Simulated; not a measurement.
# HfO2: a Hf vacancy

What does a Hf vacancy do to the electrons of HfO2 (Pca2_1 host)? The defect is relaxed in a supercell and its densities are compared with the perfect crystal's.

Program: an electronic-structure code. Level of theory: DFT PBE, scalar-relativistic, plane waves, PAW. These are calculated values, not measurements.

### Step 1. The system as given

Symmetry: Pca2_1, No. 29, orthorhombic system. Conventional cell: a = 5.219 Å, b = 5.005 Å, c = 5.033 Å, α = 90.00°, β = 90.00°, γ = 90.00°. Around Hf (site symmetry 1) lie 7 O at 2.02 to 2.23 Å. O (site symmetry 1) has 3 Hf at 2.02 to 2.13 Å in its first shell of neighbours. O (site symmetry 1) has 4 Hf at 2.11 to 2.23 Å in its first shell of neighbours.

Structure file:

```cif
data_structure
_symmetry_space_group_name_H-M 'P 1'
_symmetry_Int_Tables_number 1
_cell_length_a 8.8101
_cell_length_b 8.8101
_cell_length_c 8.8101
_cell_angle_alpha 107.339
_cell_angle_beta 110.769
_cell_angle_gamma 110.327
_cell_volume 525.86
loop_
_atom_site_label
_atom_site_type_symbol
_atom_site_fract_x
_atom_site_fract_y
_atom_site_fract_z
_atom_site_occupancy
Hf1 Hf 0.25446 0.13722 0.15024 1
Hf2 Hf 0.75446 0.63722 0.15024 1
Hf3 Hf 0.75446 0.13722 0.65024 1
Hf4 Hf 0.25446 0.63722 0.65024 1
Hf5 Hf 0.00446 0.10422 0.36724 1
Hf6 Hf 0.50446 0.60422 0.36724 1
Hf7 Hf 0.50446 0.10422 0.86724 1
Hf8 Hf 0.00446 0.60422 0.86724 1
Hf9 Hf 0.98698 0.38722 0.13276 1
Hf10 Hf 0.48698 0.88722 0.13276 1
Hf11 Hf 0.48698 0.38722 0.63276 1
Hf12 Hf 0.98698 0.88722 0.63276 1
Hf13 Hf 0.73698 0.35422 0.34976 1
Hf14 Hf 0.23698 0.85422 0.34976 1
Hf15 Hf 0.23698 0.35422 0.84976 1
Hf16 Hf 0.73698 0.85422 0.84976 1
O1 O 0.22531 0.37357 0.21961 1
O2 O 0.72531 0.87357 0.21961 1
O3 O 0.72531 0.37357 0.71961 1
O4 O 0.22531 0.87357 0.71961 1
O5 O 0.97531 0.00570 0.10174 1
O6 O 0.47531 0.50570 0.10174 1
O7 O 0.47531 0.00570 0.60174 1
O8 O 0.97531 0.50570 0.60174 1
O9 O 0.47620 0.11312 0.09703 1
O10 O 0.97620 0.61312 0.09703 1
O11 O 0.97620 0.11312 0.59703 1
O12 O 0.47620 0.61312 0.59703 1
O13 O 0.72620 0.37917 0.11308 1
O14 O 0.22620 0.87917 0.11308 1
O15 O 0.22620 0.37917 0.61308 1
O16 O 0.72620 0.87917 0.61308 1
O17 O 0.26609 0.12917 0.40297 1
O18 O 0.76609 0.62917 0.40297 1
O19 O 0.76609 0.12917 0.90297 1
O20 O 0.26609 0.62917 0.90297 1
O21 O 0.51609 0.36312 0.38692 1
O22 O 0.01609 0.86312 0.38692 1
O23 O 0.01609 0.36312 0.88692 1
O24 O 0.51609 0.86312 0.88692 1
O25 O 0.65396 0.12357 0.39826 1
O26 O 0.15396 0.62357 0.39826 1
O27 O 0.15396 0.12357 0.89826 1
O28 O 0.65396 0.62357 0.89826 1
O29 O 0.90396 0.25570 0.28039 1
O30 O 0.40396 0.75570 0.28039 1
O31 O 0.40396 0.25570 0.78039 1
O32 O 0.90396 0.75570 0.78039 1
```

The runs take a perfect supercell of 48 atoms; the defect goes to fractional position (0.255, 0.137, 0.150).

### Step 2. The perfect supercell

The input, input.yaml:

```yaml
crystal:
  lattice:
    - [-5.219463, 5.004764, 5.032685]
    - [5.219463, -5.004764, 5.032685]
    - [5.219463, 5.004764, -5.032685]
  atoms:
    - { symbol: Hf, position: [0.25446, 0.137223, 0.150243] }
    - { symbol: Hf, position: [0.75446, 0.637223, 0.150243] }
    - { symbol: Hf, position: [0.75446, 0.137223, 0.650243] }
    - { symbol: Hf, position: [0.25446, 0.637223, 0.650243] }
    - { symbol: Hf, position: [0.00446, 0.104217, 0.367237] }
    - { symbol: Hf, position: [0.50446, 0.604217, 0.367237] }
    - { symbol: Hf, position: [0.50446, 0.104217, 0.867237] }
    - { symbol: Hf, position: [0.00446, 0.604217, 0.867237] }
    - { symbol: Hf, position: [0.986981, 0.387223, 0.132763] }
    - { symbol: Hf, position: [0.486981, 0.887223, 0.132763] }
    - { symbol: Hf, position: [0.486981, 0.387223, 0.632763] }
    - { symbol: Hf, position: [0.986981, 0.887223, 0.632763] }
    - { symbol: Hf, position: [0.736981, 0.354217, 0.349757] }
    - { symbol: Hf, position: [0.236981, 0.854217, 0.349757] }
    - { symbol: Hf, position: [0.236981, 0.354217, 0.849757] }
    - { symbol: Hf, position: [0.736981, 0.854217, 0.849757] }
    - { symbol: O, position: [0.225311, 0.37357, 0.219614] }
    - { symbol: O, position: [0.725311, 0.87357, 0.219614] }
    - { symbol: O, position: [0.725311, 0.37357, 0.719614] }
    - { symbol: O, position: [0.225311, 0.87357, 0.719614] }
    - { symbol: O, position: [0.975311, 0.005697, 0.101741] }
    - { symbol: O, position: [0.475311, 0.505697, 0.101741] }
    - { symbol: O, position: [0.475311, 0.005697, 0.601741] }
    - { symbol: O, position: [0.975311, 0.505697, 0.601741] }
    - { symbol: O, position: [0.476205, 0.11312, 0.097033] }
    - { symbol: O, position: [0.976205, 0.61312, 0.097033] }
    - { symbol: O, position: [0.976205, 0.11312, 0.597033] }
    - { symbol: O, position: [0.476205, 0.61312, 0.597033] }
    - { symbol: O, position: [0.726205, 0.379172, 0.113084] }
    - { symbol: O, position: [0.226205, 0.879172, 0.113084] }
    - { symbol: O, position: [0.226205, 0.379172, 0.613084] }
    - { symbol: O, position: [0.726205, 0.879172, 0.613084] }
    - { symbol: O, position: [0.266088, 0.129172, 0.402967] }
    - { symbol: O, position: [0.766088, 0.629172, 0.402967] }
    - { symbol: O, position: [0.766088, 0.129172, 0.902967] }
    - { symbol: O, position: [0.266088, 0.629172, 0.902967] }
    - { symbol: O, position: [0.516088, 0.36312, 0.386916] }
    - { symbol: O, position: [0.016088, 0.86312, 0.386916] }
    - { symbol: O, position: [0.016088, 0.36312, 0.886916] }
    - { symbol: O, position: [0.516088, 0.86312, 0.886916] }
    - { symbol: O, position: [0.653956, 0.12357, 0.398259] }
    - { symbol: O, position: [0.153956, 0.62357, 0.398259] }
    - { symbol: O, position: [0.153956, 0.12357, 0.898259] }
    - { symbol: O, position: [0.653956, 0.62357, 0.898259] }
    - { symbol: O, position: [0.903956, 0.255697, 0.280386] }
    - { symbol: O, position: [0.403956, 0.755697, 0.280386] }
    - { symbol: O, position: [0.403956, 0.255697, 0.780386] }
    - { symbol: O, position: [0.903956, 0.755697, 0.780386] }
basis:
  ecutwfc: 420
  fft_grid_basis: typed
kpoints:
  mp_grid: { grid: [2, 2, 2] }
hamiltonian:
  xc: pbe
  pseudopotentials: { kind: paw }
scf:
  occupations: { method: gaussian, width: 0.05 }
output:
  forces: true
  stress: false
  eigenvalues: true
  bader: false
  write_density: true
  volumetric_format: npy
```

Run with:

```bash
$ dft run input.yaml --threads 4 --pin off --max-ram 10240MiB --backend cpu --events-out ev --progress --plain --runs-dir out
```

What it wrote, shortened:

```text
Warning: the atoms were moved onto the symmetric positions of the space group found under crystal.symmetry.tolerance 1.0e-5 (fractional; no operation is sought that the atoms, as they stand in a round, miss by more than twice it, and no atom is moved by as much as it), and the run uses [...]
Warning: RAYON_NUM_THREADS=4 ignored (pool sized by the plan → 4); use --threads N
[...]
Pseudopotentials: kind: paw
Pseudopotential: Hf, paw, valence charge 26, recommended cutoff 420 eV (normal), Hf.paw
Pseudopotential: O, paw, valence charge 6, recommended cutoff 420 eV (normal), O.paw
Functional definition: PBE
[...]
Crystal: 48 atoms, lattice volume = 525.859 Å³
Basis set: ecut = 420 eV, 10293 PW (Γ), exchange–correlation on 120×120×120 points (8 copies of the dense FFT grid, shifted against one another)
[...]
SCF iter   8: F=-269784.980348 eV  HF=-269784.980348 eV  |F-HF|=1.02e-8  |Δ(HF+E_count)|=   1.09e-7  Δρ=3.67e-6  dr2=6.04e-8  ethr=1.64e-11  ⟨swp⟩=10.0  Hψ=8104  notcnv=0
[...]
SCF converged after 8 iterations
Free energy (F): -269784.980348 eV
[...]
E sigma→0 (E₀):  -269784.980348 eV
Fermi energy:    17.492845 eV
[...]
--- Forces (eV/Å), atoms counted from 1 ---
  atom   1  Hf    -0.05227608     0.02670283     0.08950222
  atom   2  Hf    -0.05227608     0.02670283     0.08950222
  atom   3  Hf    -0.05227608     0.02670283     0.08950222
  atom   4  Hf    -0.05227608     0.02670283     0.08950222
  atom   5  Hf     0.05227608     0.02670283     0.08950222
  atom   6  Hf     0.05227608     0.02670283     0.08950222
  atom   7  Hf     0.05227608     0.02670283     0.08950222
  atom   8  Hf     0.05227608     0.02670283     0.08950222
[...]
--- Band table (eV; the first three rows and the last of 5) ---
[...]
```

Run time: 39 s. Hardware: 4 threads of Arm Neoverse N1, shared host; peak memory 3.6 GiB.

### Step 3. Relaxing the defect cell


input.yaml: that of step 2 with these lines changed.

```diff
@@ -6,3 +6,2 @@
   atoms:
-    - { symbol: Hf, position: [0.25446, 0.137223, 0.150243] }
     - { symbol: Hf, position: [0.75446, 0.637223, 0.150243] }
@@ -22,3 +21,3 @@
     - { symbol: Hf, position: [0.736981, 0.854217, 0.849757] }
-    - { symbol: O, position: [0.225311, 0.37357, 0.219614] }
+    - { symbol: O, position: [0.2287575174, 0.3796674125, 0.2249434867], spin: 0.5 }
     - { symbol: O, position: [0.725311, 0.87357, 0.219614] }
@@ -26,3 +25,3 @@
     - { symbol: O, position: [0.225311, 0.87357, 0.719614] }
-    - { symbol: O, position: [0.975311, 0.005697, 0.101741] }
+    - { symbol: O, position: [0.9786963821, 0.0125978849, 0.107719358], spin: 0.5 }
     - { symbol: O, position: [0.475311, 0.505697, 0.101741] }
@@ -30,3 +29,3 @@
     - { symbol: O, position: [0.975311, 0.505697, 0.601741] }
-    - { symbol: O, position: [0.476205, 0.11312, 0.097033] }
+    - { symbol: O, position: [0.4668684323, 0.1135025666, 0.0922438545], spin: 0.5 }
     - { symbol: O, position: [0.976205, 0.61312, 0.097033] }
@@ -35,6 +34,6 @@
     - { symbol: O, position: [0.726205, 0.379172, 0.113084] }
-    - { symbol: O, position: [0.226205, 0.879172, 0.113084] }
+    - { symbol: O, position: [0.2221386544, 0.8823148717, 0.1156389722], spin: 0.5 }
     - { symbol: O, position: [0.226205, 0.379172, 0.613084] }
     - { symbol: O, position: [0.726205, 0.879172, 0.613084] }
-    - { symbol: O, position: [0.266088, 0.129172, 0.402967] }
+    - { symbol: O, position: [0.2633219012, 0.1264805417, 0.4073204139], spin: 0.5 }
     - { symbol: O, position: [0.766088, 0.629172, 0.402967] }
@@ -42,3 +41,3 @@
     - { symbol: O, position: [0.266088, 0.629172, 0.902967] }
-    - { symbol: O, position: [0.516088, 0.36312, 0.386916] }
+    - { symbol: O, position: [0.518079378, 0.3598615244, 0.3827965454], spin: 0.5 }
     - { symbol: O, position: [0.016088, 0.86312, 0.386916] }
@@ -48,3 +47,3 @@
     - { symbol: O, position: [0.153956, 0.62357, 0.398259] }
-    - { symbol: O, position: [0.153956, 0.12357, 0.898259] }
+    - { symbol: O, position: [0.1553301708, 0.1282910324, 0.9047629237], spin: 0.5 }
     - { symbol: O, position: [0.653956, 0.62357, 0.898259] }
@@ -54,2 +53,4 @@
     - { symbol: O, position: [0.903956, 0.755697, 0.780386] }
+magnetization:
+  spin_polarized: true
 basis:
@@ -67,5 +68,10 @@
   stress: false
-  eigenvalues: true
+  eigenvalues: false
   bader: false
-  write_density: true
+  write_density: false
   volumetric_format: npy
+  populations: true
+relax:
+  adjacent_minimum: "off"
+  max_steps: 30
+  f_tol: 0.05
```

Run with:

```bash
$ dft run input.yaml --threads 4 --pin off --max-ram 10240MiB --backend cpu --events-out ev --progress --plain --runs-dir out
```

What it wrote:

```text
settings of this run that can trade accuracy for cost: output.eigenvalues: false. Do not mix this run's numbers with those of runs without the same settings; the input reference describes each key
Warning: RAYON_NUM_THREADS=4 ignored (pool sized by the plan → 4); use --threads N
Engine: dft, aarch64-unknown-linux-gnu
[... 4 set-up lines as earlier in the session ...]
  parameter kappa = 0.804
  parameter beta = 0.06672455060314922
  exchange = pbe_x(kappa = kappa, mu = beta*pi^2/3)
  correlation = pbe_c(beta = beta)
Crystal: 47 atoms, lattice volume = 525.859 Å³
Basis set: ecut = 420 eV, 10293 PW (Γ), exchange–correlation on 120×120×120 points (8 copies of the dense FFT grid, shifted against one another)
Bands: 352, of which v1, the nominal top of the filled ones, is band 291 counted from 1 (290 counted from 0)
Symmetry: 1 space group operations
Space group: P1 (ITA 1), of the structure as read, at distance tolerance 8.1e-5 Å
Magnetic group: BNS 1.1 (UNI 1), of the structure as read, at distance tolerance 8.1e-5 Å
k-points: 8
Non-local potential: Hf, projectors of the file, l = 0: 3, l = 1: 2, l = 2: 2, l = 3: 3
Non-local potential: O, projectors of the file, l = 0: 2, l = 1: 2, l = 2: 1
PAW form: soft (Blöchl's): semilocal exchange-correlation on the pseudo side does not see the compensation charge
PAW one-centre angular grid: Hf, 590 points (default); XC on 64 Gauss nodes
PAW one-centre angular grid: O, 110 points (default); XC on 64 Gauss nodes
Initial density: superposition of atomic densities (chi_scale 0.1, normalization cell, long waves kept (reshape's long-wave potential 0.39 eV rms))
Starting moments: Σ|m| = 3.5 μB on 7 of 47 sites
Initial wavefunctions: pseudopotential atomic-orbital guess
Functional: x = pbe(κ = 0.804, μ = 0.2195149727645171), c = pbe(β = 0.06672455060314922)
SCF iter   1: F=—  HF=-254065.034956 eV  |F-HF|=—  |Δ(HF+E_count)|=         —  Δρ=5.95e-2 (↑5.36e-2 ↓5.95e-2)  dr2=8.97e1  dr2_m=5.65e-1  M=4.000 μB ∫|m|=4.243 μB  β_m=0.30  ethr=3.10e-3  ⟨swp⟩=6.0  Hψ=17212  notcnv=0  defer=373
Mixer restart at iter 1: flushing history
preconditioner: auto → Kerker (q_TF=auto, 2.775 Å⁻¹)  [metal: Δε(μ)=0.039 eV  Ē_g=18.741 eV  σ=0.050 eV  W_gap=0.39  n_scr=188 (ndim 8)  ℏωp=38.0 eV  f_vac=0.010  D(μ)=9.34/eV (n_scr^D=54)]
spin=Collinear: Kerker preconditioning applied to the charge; magnetization (m = ρ↑ − ρ↓) channel mixes plain (no charge-response kernel on spin).
SCF iter   2: F=—  HF=-254051.639219 eV  |F-HF|=—  |Δ(HF+E_count)|=    1.34e1  Δρ=3.86e-2 (↑3.30e-2 ↓3.86e-2)  dr2=4.21e1  dr2_m=4.25e-1  M=4.000 μB ∫|m|=4.239 μB  β_m=0.51  ethr=3.10e-3  ⟨swp⟩=2.5  Hψ=9909  notcnv=0  defer=843
SCF iter   3: F=—  HF=-254045.511534 eV  |F-HF|=—  |Δ(HF+E_count)|=    6.13e0  Δρ=1.55e-2 (↑1.48e-2 ↓1.55e-2)  dr2=8.61e0  dr2_m=9.79e-2  M=4.000 μB ∫|m|=4.297 μB  β_m=0.60  ethr=3.10e-3  ⟨swp⟩=2.6  Hψ=9814  notcnv=0  defer=839
SCF iter   4: F=—  HF=-254046.697586 eV  |F-HF|=—  |Δ(HF+E_count)|=    1.19e0  Δρ=7.07e-3 (↑6.61e-3 ↓7.07e-3)  dr2=2.09e0  dr2_m=1.60e-2  M=4.000 μB ∫|m|=4.315 μB  β_m=0.64  ethr=1.48e-3  ⟨swp⟩=2.4  Hψ=11231  notcnv=0  defer=842
SCF iter   5: F=—  HF=-254046.518103 eV  |F-HF|=—  |Δ(HF+E_count)|=   1.79e-1  Δρ=4.35e-3 (↑3.75e-3 ↓4.35e-3)  dr2=6.80e-1  dr2_m=1.52e-2  M=4.000 μB ∫|m|=4.332 μB  β_m=0.82  ethr=3.59e-4  ⟨swp⟩=2.1  Hψ=9090  notcnv=0  defer=842
SCF iter   6: F=—  HF=-254046.525512 eV  |F-HF|=—  |Δ(HF+E_count)|=   7.41e-3  Δρ=2.96e-3 (↑1.74e-3 ↓2.96e-3)  dr2=1.99e-1  dr2_m=1.22e-2  M=4.000 μB ∫|m|=4.330 μB  β_m=0.91  ethr=1.17e-4  ⟨swp⟩=2.0  Hψ=9152  notcnv=0  defer=842
SCF iter   7: F=—  HF=-254046.528271 eV  |F-HF|=—  |Δ(HF+E_count)|=         —  Δρ=2.37e-3 (↑1.60e-3 ↓2.37e-3)  dr2=1.29e-1  dr2_m=7.03e-3  M=4.000 μB ∫|m|=4.329 μB  β_m=0.91  ethr=3.41e-5  ⟨swp⟩=2.1  Hψ=10790  notcnv=0  defer=841
Mixer restart at iter 7: flushing history
[... 115 lines left out ...]
    - { symbol: O, position: [0.7271816034671311, 0.8802015907955868, 0.23106088523229595] }
    - { symbol: O, position: [0.7255649130219295, 0.37041309080307716, 0.7321825081662667] }
    - { symbol: O, position: [0.22586224714031267, 0.8741761149217322, 0.7318898801581738] }
    - { symbol: O, position: [0.9145468604965067, -0.07751258683928619, 0.10957884648161964] }
    - { symbol: O, position: [0.4825531905395227, 0.5104355874436115, 0.10467082510074015] }
    - { symbol: O, position: [0.47570280854140334, 0.0021950703648421846, 0.6004925781915389] }
    - { symbol: O, position: [0.9735313166943518, 0.5035849081713953, 0.5987533950824606] }
    - { symbol: O, position: [0.49045769514216286, 0.11981171729163337, 0.0968710958827049] }
    - { symbol: O, position: [0.9784551700511893, 0.6199702488369729, 0.09732934751737413] }
    - { symbol: O, position: [0.9789377838503387, 0.11605438825607578, 0.602029419765759] }
    - { symbol: O, position: [0.47266173638096926, 0.619057400289346, 0.5960019554116212] }
    - { symbol: O, position: [0.7260018916303204, 0.38344759802645917, 0.10409548165653458] }
    - { symbol: O, position: [0.22618189333173339, 0.8696181975350061, 0.10176264373824234] }
    - { symbol: O, position: [0.2274329158356516, 0.38097482408669786, 0.6109551815178101] }
    - { symbol: O, position: [0.7265893564289564, 0.876105229384748, 0.6071922110712066] }
    - { symbol: O, position: [0.2647390401684896, 0.12800802854858337, 0.4015344498372751] }
    - { symbol: O, position: [0.7749750308315079, 0.6326705743277512, 0.4000162396269539] }
    - { symbol: O, position: [0.771712619301864, 0.12046875363748767, 0.9041318644855204] }
    - { symbol: O, position: [0.26861080294183476, 0.6270019980719806, 0.9011180410720472] }
    - { symbol: O, position: [0.5455067250575982, 0.3911950438185201, 0.4176607630348895] }
    - { symbol: O, position: [0.028919909626201667, 0.8689375466705365, 0.4034029934732063] }
    - { symbol: O, position: [0.019085116761441756, 0.3629133704639094, 0.8882699929618774] }
    - { symbol: O, position: [0.5147105003730482, 0.861539687550346, 0.8871360548780418] }
    - { symbol: O, position: [0.6581148186479738, 0.12825834310945025, 0.3999253317470054] }
    - { symbol: O, position: [0.15610971264238907, 0.6236733489388536, 0.3939697443002569] }
    - { symbol: O, position: [0.1381605577897223, 0.13441011531998115, 0.9019332703111522] }
    - { symbol: O, position: [0.6237397515008265, 0.6053602513668861, 0.8861443140576838] }
    - { symbol: O, position: [0.9076349175922387, 0.2546268606430878, 0.2751412401434111] }
    - { symbol: O, position: [0.4134593926145425, 0.7670285868564537, 0.285563799381099] }
    - { symbol: O, position: [0.38774820839936075, 0.24022796316088824, 0.7715570326719338] }
    - { symbol: O, position: [0.8978006091454708, 0.7529352046029516, 0.780232053559136] }
--- Löwdin populations: 47 sites ---
  site symbol       q [e]    m [muB]
     0     Hf     24.5831    -0.0161
     1     Hf     24.5868    -0.0081
     2     Hf     24.5794    -0.0053
     3     Hf     24.5798    -0.0223
     4     Hf     24.5738    -0.0230
     5     Hf     24.5967    -0.0071
     6     Hf     24.5863    -0.0061
     7     Hf     24.6059    -0.0299
     8     Hf     24.5872    -0.0160
     9     Hf     24.5885    -0.0139
    10     Hf     24.5751    -0.0229
    11     Hf     24.5715    -0.0109
    12     Hf     24.5739    -0.0198
    13     Hf     24.5894    -0.0271
    14     Hf     24.5750    -0.0106
    15      O      6.4768     0.5586
    16      O      6.5561     0.3957
    17      O      6.6678     0.0264
    18      O      6.6430     0.0539
    19      O      6.5010     0.5025
    20      O      6.6382     0.0460
    21      O      6.6658     0.0324
    22      O      6.6758     0.0226
    23      O      6.5828     0.0898
    24      O      6.6476     0.0164
    25      O      6.6412     0.0851
    26      O      6.6433     0.0191
    27      O      6.6556     0.0201
    28      O      6.5532     0.2311
    29      O      6.6492     0.0089
    30      O      6.6611     0.0250
    31      O      6.5732     0.1916
    32      O      6.6373     0.0830
    33      O      6.6676     0.0052
    34      O      6.6532     0.0090
    35      O      6.5788     0.2088
    36      O      6.6469     0.0771
    37      O      6.6473     0.0648
    38      O      6.6475     0.0090
    39      O      6.6398     0.0487
    40      O      6.6004     0.2778
    41      O      6.4194     0.8350
    42      O      6.6566     0.0252
    43      O      6.6742     0.0207
    44      O      6.6372     0.1533
    45      O      6.6525     0.0525
    46      O      6.6355     0.0569
  spilling = 0.002443 (of n_electrons = 582.000000)
settings of this run that can trade accuracy for cost: output.eigenvalues: false. Do not mix this run's numbers with those of runs without the same settings; the input reference describes each key
```

It took 30 min on 4 threads of Arm Neoverse N1, shared host; peak memory 4.9 GiB.

```
step  energy from step 1 (eV)  largest force component (eV/Å)
   1                    0.000                           1.599
   2                   -0.779                           0.769
   3                   -1.008                           0.409
   4                   -1.096                           0.269
   5                   -1.180                           0.307
   6                   -1.222                           0.228
   7                   -1.241                           0.074
   8                   -1.245                           0.072
   9                   -1.247                           0.040
```

[end of part 1 of 4]
